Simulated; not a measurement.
# GaPF₆: a spread of methods and bases, part 2 of 2

Gaussian basis; the settings change from run to run.

### Step 9. HF/6-31G

Options: atoms shaken by 0.15 Å, a point charge of -1.00 e beside it, high accuracy.

The input, in.yaml:

```yaml
crystal:
  periodic: [false, false, false]
  atoms:
    - {symbol: F, position_ang: [0.797846, -1.708106, 1.452999]}
    - {symbol: P, position_ang: [0.726830, -0.746734, -0.029879]}
    - {symbol: F, position_ang: [0.650723, -1.912921, -0.593468]}
    - {symbol: F, position_ang: [2.246676, -0.179412, 0.019758]}
    - {symbol: Ga, position_ang: [-1.435573, 1.091093, -0.136956]}
    - {symbol: F, position_ang: [-0.446532, 2.326043, 1.501841]}
    - {symbol: F, position_ang: [-0.731862, 1.877056, -1.629178]}
    - {symbol: F, position_ang: [-2.130678, -0.245419, 0.228444]}
basis:
  gaussian: {orbitals: 6-31G, point_charges: [{charge: -1.00, position_ang: [6.015, -0.606, 0.948]}]}
hamiltonian: {xc: {name: HF}}
accuracy: high
output: {forces: true}
```

Command:

```sh
$ dft run in.yaml --threads 4 --pin off --events-out ev --progress --plain --max-ram 11315MiB
```

Output:

```text
Functional definition: HF
  name "HF"
  cite "Fock, Z. Phys. 61, 126 (1930) doi:10.1007/BF01340294"
  parent pbe
  exchange = exact_x
  correlation = 0
1944 factors; integrals over basis functions are off by at most 6.8e-9 eV
mean field evaluation 1: about -77814.3297 eV, gradient 6.3e1 eV
mean field evaluation 2: about -77814.7045 eV, gradient 6.4e1 eV
mean field evaluation 4: about -77823.3813 eV, gradient 4.1e0 eV
mean field evaluation 8: about -77823.5242 eV, gradient 7.8e-1 eV
mean field evaluation 16: about -77823.5272 eV, gradient 2.0e-6 eV
mean field -77823.52721720 eV, -2859.9618745506 hartree, gradient 4.9e-8 eV, S^2 0.000000; 0 other end points of the search recorded, 0 dependent functions left out
the calculation of the forces begins
reference -77823.52721720 eV, -2859.9618745506 hartree; 50, 50 occupied and 46, 46 virtual orbitals, 1944 factors
Total energy: -77823.52721720 eV, -2859.9618745506 hartree
Atom 0 at     0.797846    -1.708106     1.452999 Å, force    -0.240409     2.599053    -0.298232 eV/Å
Atom 1 at     0.726830    -0.746734    -0.029879 Å, force     1.316797    25.736692    17.837183 eV/Å
Atom 2 at     0.650723    -1.912921    -0.593468 Å, force    -1.202162   -27.977939   -16.910553 eV/Å
Atom 3 at     2.246676    -0.179412     0.019758 Å, force     0.516131    -0.308082    -0.543215 eV/Å
Atom 4 at    -1.435573     1.091093    -0.136956 Å, force     8.672552    11.452061     0.029637 eV/Å
Atom 5 at    -0.446532     2.326043     1.501841 Å, force    -2.609197    -2.777764    -3.478443 eV/Å
Atom 6 at    -0.731862     1.877056    -1.629178 Å, force    -1.576729    -1.213632     1.569889 eV/Å
Atom 7 at    -2.130678    -0.245419     0.228444 Å, force    -4.919062    -7.470815     1.834057 eV/Å
Dipole moment:    -0.700482    -0.334972    -0.856586 e Å
```

It took 2.4 s on 4 threads of Arm Neoverse V2, shared host.

Largest force 32.714 eV/Å, dipole 5.55 D.

### Step 10. B97/aug-cc-pVTZ

This run has a point charge of -1.00 e beside it.

The input, in.yaml:

```yaml
crystal:
  periodic: [false, false, false]
  atoms:
    - {symbol: F, position_ang: [0.898643, -1.521010, 1.407162]}
    - {symbol: P, position_ang: [0.795449, -0.747430, 0.079409]}
    - {symbol: F, position_ang: [0.770730, -1.907137, -0.933764]}
    - {symbol: F, position_ang: [2.243638, -0.248680, -0.082010]}
    - {symbol: Ga, position_ang: [-1.064988, 1.000746, -0.106573]}
    - {symbol: F, position_ang: [-0.531986, 2.009213, 1.213941]}
    - {symbol: F, position_ang: [-0.711737, 1.505194, -1.739219]}
    - {symbol: F, position_ang: [-2.399739, -0.090897, 0.161053]}
basis:
  gaussian: {orbitals: aug-cc-pVTZ, point_charges: [{charge: -1.00, position_ang: [5.061, -0.005, -0.877]}]}
hamiltonian: {xc: {name: B97}}
output: {forces: true}
```

The command is unchanged.

Output:

```text
Functional definition: B97
  name "B97"
  cite "Becke, J. Chem. Phys. 107, 8554 (1997) doi:10.1063/1.475007"
  parameter cx = 0.1943
  parameter cx0 = 0.8094
  parameter cx1 = 0.5073
  parameter cx2 = 0.7481
  parameter css0 = 0.1737
  parameter css1 = 2.3487
  parameter css2 = -2.4868
  parameter cos0 = 0.9454
  parameter cos1 = 0.7471
  parameter cos2 = -4.5961
  exchange = spin_sum(e_x_unif_s*poly(b97_u_x, cx0, cx1, cx2)) + cx*exact_x
  correlation = spin_sum(e_c_pw_same_spin*poly(b97_u_same, css0, css1, css2))
      + integral(e_c_pw_opposite_spin*poly(b97_u_opposite, cos0, cos1, cos2))
2055 factors; their error is unknown
mean field evaluation 1: about -77963.5291 eV, gradient 8.5e1 eV
mean field evaluation 2: about -77935.7440 eV, gradient 1.6e2 eV
mean field evaluation 4: about -77973.2969 eV, gradient 6.4e0 eV
mean field evaluation 8: about -77973.3470 eV, gradient 7.5e-2 eV
mean field evaluation 16: about -77973.5441 eV, gradient 2.6e-4 eV
mean field -77973.54413972 eV, -2865.4748947682 hartree, gradient 3.1e-5 eV, S^2 0.000000; 0 other end points of the search recorded, 0 dependent functions left out
the calculation of the forces begins
reference -77973.54418194 eV, -2865.4748963199 hartree; 50, 50 occupied and 335, 335 virtual orbitals, 2055 factors
Total energy: -77973.54418194 eV, -2865.4748963199 hartree
Atom 0 at     0.898643    -1.521010     1.407162 Å, force    -0.143983    -0.514557     0.861502 eV/Å
Atom 1 at     0.795449    -0.747430     0.079409 Å, force     0.992146     1.076568    -0.390825 eV/Å
Atom 2 at     0.770730    -1.907137    -0.933764 Å, force    -0.242522    -0.683059    -0.544143 eV/Å
Atom 3 at     2.243638    -0.248680    -0.082010 Å, force    -0.214204     0.131097     0.002977 eV/Å
Atom 4 at    -1.064988     1.000746    -0.106573 Å, force     0.616530    -0.251808    -0.045752 eV/Å
Atom 5 at    -0.531986     2.009213     1.213941 Å, force    -0.084408     0.314071     0.314548 eV/Å
Atom 6 at    -0.711737     1.505194    -1.739219 Å, force    -0.144806     0.193560    -0.340445 eV/Å
Atom 7 at    -2.399739    -0.090897     0.161053 Å, force    -0.541448    -0.200206     0.076246 eV/Å
Dipole moment:     0.811165    -0.473289     0.000946 e Å
```

Wall time 26 s (4 threads of Arm Neoverse V2, shared host); peak memory 2.1 GiB.

Largest force 1.515 eV/Å, dipole 4.51 D.

### Step 11. The runs in one table

| level | charge | multiplicity | geometry | functions | energy (eV) | time |
| --- | --- | --- | --- | --- | --- | --- |
| wB97X-V/def2-mTZVPP | 0 | 1 | relaxed | 207 | -77969.646 | 10 s |
| RPBE/cc-pVTZ-DK | 0 | 1 | relaxed | 257 | -78530.678 | 3.4 s |
| B97M-V/cc-pVDZ | 0 | 3 | shaken | 129 | -77945.280 | 96 s |
| SPW92/6-31G* | 0 | 1 | shaken | 144 | -77745.618 | 3.4 s |
| rPW86-PBE/STO-3G | 1 | 2 | relaxed, point charge | 57 | -77052.950 | 65 s |
| PBEsol/def2-SVP | 0 | 1 | relaxed | 134 | -77821.775 | 1.5 s |
| MP2/STO-3G | 0 | 1 | relaxed | 57 | -76904.244 | 0.7 s |
| HF/6-31G | 0 | 1 | shaken, point charge | 96 | -77823.527 | 2.4 s |
| B97/aug-cc-pVTZ | 0 | 1 | relaxed, point charge | 385 | -77973.544 | 26 s |

### Step 12. Outcome

What follows sums up all 2 parts.

| quantity | value |
| --- | --- |
| runs | 9 |
| quickest | MP2/STO-3G, 0.7 s |
| slowest | B97M-V/cc-pVDZ, 96 s |
| spread of total energies, same state and geometry | 1626.4 eV |
| dipole, same state and geometry | 3.37 to 3.56 D |

In words: B97M-V/cc-pVDZ took 136 times as long as MP2/STO-3G. The jobs differ in tasks and options as well as level. Total energies at one charge and spin differ by 1626 eV between levels, so only differences within one level mean anything. Some of these runs are scalar-relativistic and others not, which shifts the totals of all-electron atoms past neon by several eV an atom and more; core potentials, where a basis has them, take the core out of the total altogether. At the PBE0-D4/def2-TZVP geometry and in the same state, the sound runs without point charges leave forces up to 6.44 eV/Å (MP2/STO-3G). At that geometry and state the dipole changes by 5 % between the lowest and highest value.
